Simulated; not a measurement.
# GdNi (Cmcm): equation of state, part 2 of 4

How stiff is GdNi (Cmcm)? Energies and pressures are computed at volumes on both sides of the relaxed cell and fitted.

DFT PBE, scalar-relativistic, plane waves, PAW. Earlier steps stand in the parts before.

## Step 3: At 1.020 of the relaxed volume

File input.yaml:

```yaml
crystal:
  lattice:
    - [1.9043559679, -5.2154254966, 0.0]
    - [1.9043559679, 5.2154254966, 0.0]
    - [0.0, 0.0, 4.2423656882]
  atoms:
    - { symbol: Gd, position: [0.8611115662, 0.1388884338, 0.25], spin: 7.69 }
    - { symbol: Gd, position: [0.1388884338, 0.8611115662, 0.75], spin: 7.69 }
    - { symbol: Ni, position: [0.571996842, 0.428003158, 0.25], spin: -0.05 }
    - { symbol: Ni, position: [0.428003158, 0.571996842, 0.75], spin: -0.05 }
basis:
  ecutwfc: 420
  ecutrho_ratio: 4
kpoints:
  mp_grid: { grid: [12, 12, 10] }
hamiltonian:
  xc: pbe
scf:
  occupations: { method: gaussian, width: 0.05 }
output:
  forces: true
  stress: true
  eigenvalues: true
  populations: true
magnetization:
  spin_polarized: true
relax:
  f_tol: 0.01
  max_steps: 40
  cell: { stress_tol: 0.1, fix: [volume] }
```

Started as:

```sh
dft run input.yaml --threads 4 --pin off --max-ram 10240MiB --backend cpu --events-out ev --progress --plain --runs-dir out
```

The program printed:

```text
Warning: RAYON_NUM_THREADS=4 ignored (pool sized by the plan → 4); use --threads N
Gd: projections on atomic orbitals take those of the free atom [Kr 4d10] 4f7 5s2 5p6 5d1 6s2, of charge +0.00 (hamiltonian.pseudopotentials.projection_atoms); the dataset's partial waves leave at most 2.5e-4 of an orbital's norm unspanned inside its sphere
Engine: dft, aarch64-unknown-linux-gnu
Pseudopotentials: kind: paw
Pseudopotential: Gd, paw, valence charge 18, recommended cutoff 420 eV (normal), Gd.paw
Pseudopotential: Ni, paw, valence charge 18, recommended cutoff 420 eV (normal), Ni.paw
Functional definition: PBE
  parameter kappa = 0.804
  parameter beta = 0.06672455060314922
  exchange = pbe_x(kappa = kappa, mu = beta*pi^2/3)
  correlation = pbe_c(beta = beta)
Crystal: 4 atoms, lattice volume = 84.271 Å³
Basis set: ecut = 420 eV, 1645 PW (Γ), exchange–correlation on 80×80×60 points (8 copies of the dense FFT grid, shifted against one another)
Bands: 53, of which v1, the nominal top of the filled ones, is band 36 counted from 1 (35 counted from 0)
Symmetry: 8 space group operations
Space group: Cmcm (ITA 63), of the structure as read, at distance tolerance 4.4e-5 Å
Magnetic group: BNS 63.457 (UNI 555), of the structure as read, at distance tolerance 4.4e-5 Å
k-points: 258 of 1440
Non-local potential: Gd, projectors of the file, l = 0: 3, l = 1: 2, l = 2: 2, l = 3: 3
Non-local potential: Ni, projectors of the file, l = 0: 3, l = 1: 2, l = 2: 3, l = 3: 1
PAW form: soft (Blöchl's): semilocal exchange-correlation on the pseudo side does not see the compensation charge
PAW one-centre angular grid: Gd, 590 points (default); XC on 64 Gauss nodes
PAW one-centre angular grid: Ni, 590 points (default); XC on 64 Gauss nodes
Initial density: superposition of atomic densities (chi_scale 0.1, normalization cell)
Starting moments: Σ|m| = 15.48 μB on 4 of 4 sites
Initial wavefunctions: pseudopotential atomic-orbital guess
Functional: x = pbe(κ = 0.804, μ = 0.2195149727645171), c = pbe(β = 0.06672455060314922)
SCF iter   1: F=—  HF=-30341.898339 eV  |F-HF|=—  |Δ(HF+E_count)|=         —  Δρ=3.60e-2 (↑1.78e-2 ↓3.60e-2)  dr2=3.07e0  dr2_m=2.59e-1  M=14.258 μB ∫|m|=14.366 μB  β_m=0.30  ethr=3.10e-3  ⟨swp⟩=6.0  Hψ=90212  notcnv=0  defer=25
Mixer restart at iter 1: flushing history
preconditioner: auto → Kerker (q_TF=auto, 2.658 Å⁻¹)  [metal: Δε(μ)=0.001 eV  Ē_g=9.030 eV  σ=0.050 eV  W_gap=0.01  n_scr=26 (ndim 8)  ℏωp=29.2 eV  f_vac=0.000  D(μ)=4.27/eV (n_scr^D=40)]
spin=Collinear: Kerker preconditioning applied to the charge; magnetization (m = ρ↑ − ρ↓) channel mixes plain (no charge-response kernel on spin).
SCF iter   2: F=—  HF=-30343.458841 eV  |F-HF|=—  |Δ(HF+E_count)|=    1.56e0  Δρ=3.12e-2 (↑1.88e-2 ↓3.12e-2)  dr2=2.87e0  dr2_m=2.06e-1  M=14.284 μB ∫|m|=14.385 μB  β_m=0.64  ethr=3.10e-3  ⟨swp⟩=2.1  Hψ=38198  notcnv=0  defer=2295
SCF iter   3: F=—  HF=-30345.819044 eV  |F-HF|=—  |Δ(HF+E_count)|=    2.36e0  Δρ=1.71e-2 (↑1.11e-2 ↓1.71e-2)  dr2=8.78e-1  dr2_m=2.80e-2  M=14.374 μB ∫|m|=14.479 μB  β_m=0.75  ethr=3.10e-3  ⟨swp⟩=3.0  Hψ=50464  notcnv=0  defer=2295
SCF iter   4: F=—  HF=-30345.402696 eV  |F-HF|=—  |Δ(HF+E_count)|=   4.16e-1  Δρ=1.12e-2 (↑9.80e-3 ↓1.12e-2)  dr2=3.94e-1  dr2_m=3.03e-3  M=14.445 μB ∫|m|=14.562 μB  β_m=0.64  ethr=1.22e-3  ⟨swp⟩=3.6  Hψ=63432  notcnv=0  defer=2364
SCF iter   5: F=—  HF=-30345.262475 eV  |F-HF|=—  |Δ(HF+E_count)|=   1.40e-1  Δρ=1.68e-2 (↑1.68e-2 ↓1.54e-2)  dr2=5.19e-1  dr2_m=2.46e-3  M=14.452 μB ∫|m|=14.596 μB  β_m=0.69  ethr=5.48e-4  ⟨swp⟩=3.1  Hψ=57617  notcnv=0  defer=2344
SCF iter   6: F=—  HF=-30345.487111 eV  |F-HF|=—  |Δ(HF+E_count)|=   2.25e-1  Δρ=1.07e-2 (↑1.07e-2 ↓9.61e-3)  dr2=2.22e-1  dr2_m=1.06e-3  M=14.439 μB ∫|m|=14.592 μB  β_m=0.85  ethr=5.48e-4  ⟨swp⟩=3.2  Hψ=48409  notcnv=0  defer=2369
SCF iter   7: F=—  HF=-30345.520390 eV  |F-HF|=—  |Δ(HF+E_count)|=         —  Δρ=1.59e-3 (↑1.59e-3 ↓9.62e-4)  dr2=3.19e-3  dr2_m=2.63e-4  M=14.422 μB ∫|m|=14.590 μB  β_m=0.85  ethr=3.09e-4  ⟨swp⟩=2.2  Hψ=40594  notcnv=0  defer=2358
Mixer restart at iter 7: flushing history
SCF iter   8: F=—  HF=-30345.524119 eV  |F-HF|=—  |Δ(HF+E_count)|=   3.73e-3  Δρ=2.26e-3 (↑2.13e-3 ↓2.26e-3)  dr2=9.24e-3  dr2_m=1.05e-5  M=14.421 μB ∫|m|=14.588 μB  β_m=0.85  ethr=4.42e-6  ⟨swp⟩=2.0  Hψ=55558  notcnv=0  defer=2352
SCF iter   9: F=—  HF=-30345.521718 eV  |F-HF|=—  |Δ(HF+E_count)|=   2.40e-3  Δρ=8.64e-4 (↑8.64e-4 ↓8.62e-4)  dr2=1.96e-3  dr2_m=2.03e-5  M=14.420 μB ∫|m|=14.589 μB  β_m=0.77  ethr=4.42e-6  ⟨swp⟩=2.0  Hψ=52336  notcnv=0  defer=2347
SCF iter  10: F=—  HF=-30345.521924 eV  |F-HF|=—  |Δ(HF+E_count)|=   2.05e-4  Δρ=4.64e-4 (↑4.64e-4 ↓4.00e-4)  dr2=4.27e-4  dr2_m=1.78e-5  M=14.420 μB ∫|m|=14.589 μB  β_m=0.68  ethr=2.72e-6  ⟨swp⟩=2.7  Hψ=44899  notcnv=0  defer=2347
SCF iter  11: F=—  HF=-30345.521786 eV  |F-HF|=—  |Δ(HF+E_count)|=   1.38e-4  Δρ=1.03e-4 (↑5.19e-5 ↓1.03e-4)  dr2=2.50e-5  dr2_m=1.11e-6  M=14.419 μB ∫|m|=14.588 μB  β_m=0.80  ethr=5.94e-7  ⟨swp⟩=2.0  Hψ=40802  notcnv=0  defer=2347
SCF iter  12: F=—  HF=-30345.521790 eV  |F-HF|=—  |Δ(HF+E_count)|=   3.55e-6  Δρ=9.39e-5 (↑9.39e-5 ↓7.55e-5)  dr2=1.87e-5  dr2_m=8.43e-8  M=14.419 μB ∫|m|=14.588 μB  β_m=0.90  ethr=3.47e-8  ⟨swp⟩=2.2  Hψ=41807  notcnv=0  defer=2347
SCF iter  13: F=—  HF=-30345.521791 eV  |F-HF|=—  |Δ(HF+E_count)|=   1.30e-6  Δρ=4.47e-5 (↑4.04e-5 ↓4.47e-5)  dr2=4.37e-6  dr2_m=7.96e-9  M=14.420 μB ∫|m|=14.588 μB  β_m=0.78  ethr=2.60e-8  ⟨swp⟩=1.9  Hψ=29947  notcnv=0  defer=2347
SCF iter  14: F=—  HF=-30345.521791 eV  |F-HF|=—  |Δ(HF+E_count)|=   3.70e-7  Δρ=6.41e-6 (↑4.48e-6 ↓6.41e-6)  dr2=8.99e-8  dr2_m=9.23e-9  M=14.420 μB ∫|m|=14.588 μB  β_m=0.89  ethr=6.07e-9  ⟨swp⟩=2.0  Hψ=36177  notcnv=0  defer=2347
SCF iter  15: F=-30345.521791 eV  HF=-30345.521791 eV  |F-HF|=7.89e-9  |Δ(HF+E_count)|=   8.40e-8  Δρ=4.13e-6 (↑2.93e-6 ↓4.13e-6)  dr2=1.58e-8  dr2_m=5.27e-9  M=14.420 μB ∫|m|=14.588 μB  ethr=1.25e-10  ⟨swp⟩=11.1  Hψ=125981  notcnv=0
SCF 1 converged in 15 iterations: F = -30345.521791 eV  dr2 = 1.58e-8
relax step   1: F+E_penalty+E_count = -30345.52179076 eV  Δ(F+E_penalty+E_count) = +0.000e0 eV  max|allowed force component| = 4.760e-2 eV/Å  Δτ_max = 0.0000 Å  P = -1.469 GPa  Ω = 84.271 Å³  fix = [volume]  reactions: volume -1.469 GPa  (15 SCF iters, dr2 threshold 1.00e-7 eV, accepted)
[... 17 lines left out ...]
relax step   2: F+E_penalty+E_count = -30345.52173998 eV  Δ(F+E_penalty+E_count) = +5.078e-5 eV  max|allowed force component| = 6.952e-2 eV/Å  Δτ_max = 0.0138 Å  P = -1.312 GPa  Ω = 84.271 Å³  energy of the carried Pulay correction = -9.585e-18 eV  fix = [volume]  (10 SCF iters, dr2 threshold 1.42e-7 eV, rejected (line search))
[... 17 lines left out ...]
relax step   3: F+E_penalty+E_count = -30345.52259961 eV  Δ(F+E_penalty+E_count) = -8.088e-4 eV  max|allowed force component| = 2.203e-2 eV/Å  Δτ_max = 0.0062 Å  P = -1.364 GPa  Ω = 84.271 Å³  fix = [volume]  reactions: volume -1.364 GPa  (13 SCF iters, accepted)
[... 15 lines left out ...]
relax step   4: F+E_penalty+E_count = -30345.52294246 eV  Δ(F+E_penalty+E_count) = -3.429e-4 eV  max|allowed force component| = 1.012e-3 eV/Å  Δτ_max = 0.0069 Å  P = -1.294 GPa  Ω = 84.271 Å³  energy of the carried Pulay correction = +6.390e-18 eV  fix = [volume]  reactions: volume -1.294 GPa  (10 SCF iters, dr2 threshold 3.03e-8 eV, accepted)
[... 13 lines left out ...]
relax step   5: F+E_penalty+E_count = -30345.52294615 eV  Δ(F+E_penalty+E_count) = -3.696e-6 eV  max|allowed force component| = 9.945e-4 eV/Å  Δτ_max = 0.0000 Å  P = -1.294 GPa  Ω = 84.271 Å³  fix = [volume]  reactions: volume -1.294 GPa  stress off target by 2.40e-2 GPa on what of the cell is left free  SCF on the basis re-selected at this cell (its energy is not comparable with the rows above)  (8 SCF iters)
basis re-selected at this cell: Δ(F+E_penalty+E_count) = -3.696e-6 eV, ΔP = +0.000 GPa vs the last step (what re-selecting the basis moved, of the pressure what is left beyond the Pulay correction that the steps carried, after the strain that the cell walked since its last selection, with what the two solves' SCF thresholds leave and, on support functions, any second-order correction that the steps lacked; it is no measure of the basis error at this ecutwfc). This SCF's stress stands 2.40e-2 GPa from its target on what of the cell is left free (relax.cell.stress_tol is 1.00e-1 GPa) and its largest allowed force component is 9.94e-4 eV/Å (relax.f_tol is 1.00e-2 eV/Å): within both
SCF converged after 8 iterations
Magnetization: 14.4328 μB (43.2164 up, 28.7836 down)
Absolute magnetization: 14.6003 μB (∫|ρ↑−ρ↓|, with the PAW one-centre terms)
Spin contamination: 0.0551 ħ² per cell (⟨S²⟩ above its minimum at these occupations)
Per-site moments (μB) at R_I (Å): [(6.995689133434114, 1.1986209705263002), (6.995689133434114, 1.1986209705263002), (-0.03254725031404, 1.0627697354439891), (-0.03254725031403972, 1.0627697354439891)]
Free energy (F): -30345.522946 eV
Harris-Foulkes:  -30345.522946 eV  (|F-HF|=4.73e-11)
Internal energy: -30345.518458 eV  (E = F + TS)
E sigma→0 (E₀):  -30345.520702 eV
Entropy (-TS):   -0.004489 eV (-1.122 meV/atom)
Fermi energy:    14.269642 eV
--- Per-component energies (eV) ---
  E_band       = -680.940176
  E_kinetic    = 1374.429241
  E_local      = -12677.969342  (includes V_loc(G=0)·N_el)
  E_nonlocal   = 1855.010233
  E_hartree    = 5381.249959
  E_xc         = -635.505956
  E_vxc        = -723.593745  (∫ρ·V_xc dr)
  E_paw        = -16165.016300  (= ΣΔE_a)
  E_vpaw       = -1271.318093  (= ΣTr[D̂ρ^β])
  E_aug_tail   = 0.001032  (compensation charges beyond the density's cutoff)
  E_ewald      = -9477.717324
  E_smearing   = -0.004489  (= −TS)
  E_closure    = 0.000000  (closes the sum)
  Σ components = -30345.522946   (vs F -30345.522946, Δ=0.00e0)
--- Forces (eV/Å), atoms counted from 1 ---
  atom   1  Gd    -0.00000000    -0.00027743    -0.00000000
  atom   2  Gd     0.00000000     0.00027743     0.00000000
  atom   3  Ni    -0.00000000     0.00099447    -0.00000000
  atom   4  Ni     0.00000000    -0.00099447     0.00000000
  max |Σ_I F_I| component: 0.00e0 eV/Å
--- Stress (GPa, compression-positive) ---
       -1.311659      -0.000000       0.000000
       -0.000000      -1.270192      -0.000000
        0.000000      -0.000000      -1.300848
  P = ⅓ Tr σ = -1.2942 GPa (-12.942 kbar)
--- Band table (eV; the first three rows and the last of 516) ---
  k-point 0 ↑: bands = ["-88.5787", "-88.5717", "-49.0092", "-48.9913", "-48.9795", "-48.9722", "-48.9698", "-48.9584", "-30.6126", "-30.5572", "-8.2971", "-8.1272", "-7.9469", "-7.8667", "-7.8563", "-7.8338", "7.9867", "9.8283", "9.8417", "9.8511", "9.8589", "9.8719", "9.8721", "9.8860", "9.8947", "9.9107", "9.9175", "9.9210", "9.9266", "9.9312", "9.9403", "11.0697", "11.4614", "11.7485", "11.8638", "12.1191", "12.5643", "12.9003", "12.9826", "12.9940", "13.1111", "13.2666", "15.1450", "15.1694", "15.2443", "16.0794", "16.2700", "16.5699", "17.4667", "17.8401", "18.5031", "18.9702", "19.4690"]
[... 3 lines left out ...]
--- Relaxed structure (4 steps of the walk, 3 accepted, 1 SCFs on fresh bases) ---
  F+E_penalty+E_count = -30345.52294615 eV   max|allowed force component| = 9.945e-4 eV/Å   (the final SCF, on the basis selected at the relaxed cell)
  cell:  # Å, volume = 84.2706 Å³
    - [1.909240598251555, -5.234035284180219, 7.398621205799051e-19]
    - [1.909240598251555, 5.234035284180219, -7.398621205799055e-19]
    - [-3.727233419355406e-34, -6.018235092023232e-19, 4.21646667259001]
  atoms:
    - { symbol: Gd, position: [0.8614843380401395, 0.13851566195986054, 0.25] }
    - { symbol: Gd, position: [0.13851566195986054, 0.8614843380401395, 0.75] }
    - { symbol: Ni, position: [0.5707371022060885, 0.42926289779391147, 0.25] }
    - { symbol: Ni, position: [0.42926289779391147, 0.5707371022060885, 0.75] }
--- Löwdin populations: 4 sites ---
  site symbol       q [e]    m [muB]
     0     Gd     18.0488     7.2501
     1     Gd     18.0488     7.2501
     2     Ni     17.7777    -0.0494
     3     Ni     17.7777    -0.0494
  spilling = 0.004819 (of n_electrons = 72.000000)
```

It took 4.6 min on 4 threads of Arm Neoverse V1, shared host; peak memory 1.6 GiB.

Step by step:

| step | energy from step 1 (meV/atom) | largest force component (eV/Å) | pressure (GPa) | volume (Å³/atom) |
| --- | --- | --- | --- | --- |
| 1 | 0.0 | 0.048 | -1.47 | 21.068 |
| 2 | 0.0 | 0.070 | -1.31 | 21.068 |
| 3 | -0.2 | 0.022 | -1.36 | 21.068 |
| 4 | -0.3 | 0.001 | -1.29 | 21.068 |
| 5 | -0.3 | 0.001 | -1.29 | 21.068 |

Step 1 is the start. Step 2 was tried and not accepted. Step 5 repeats the geometry before it on a plane-wave basis chosen anew for the final cell, which leaves the energy as it was. The run keeps the 8 symmetry operations that it found, so it can't reach a distortion that breaks them.

Result: volume 21.068 Å³/atom, pressure -1.29 GPa, metallic, moments in the atoms' spheres Gd 7.00 μB.

[end of part 2 of 4]
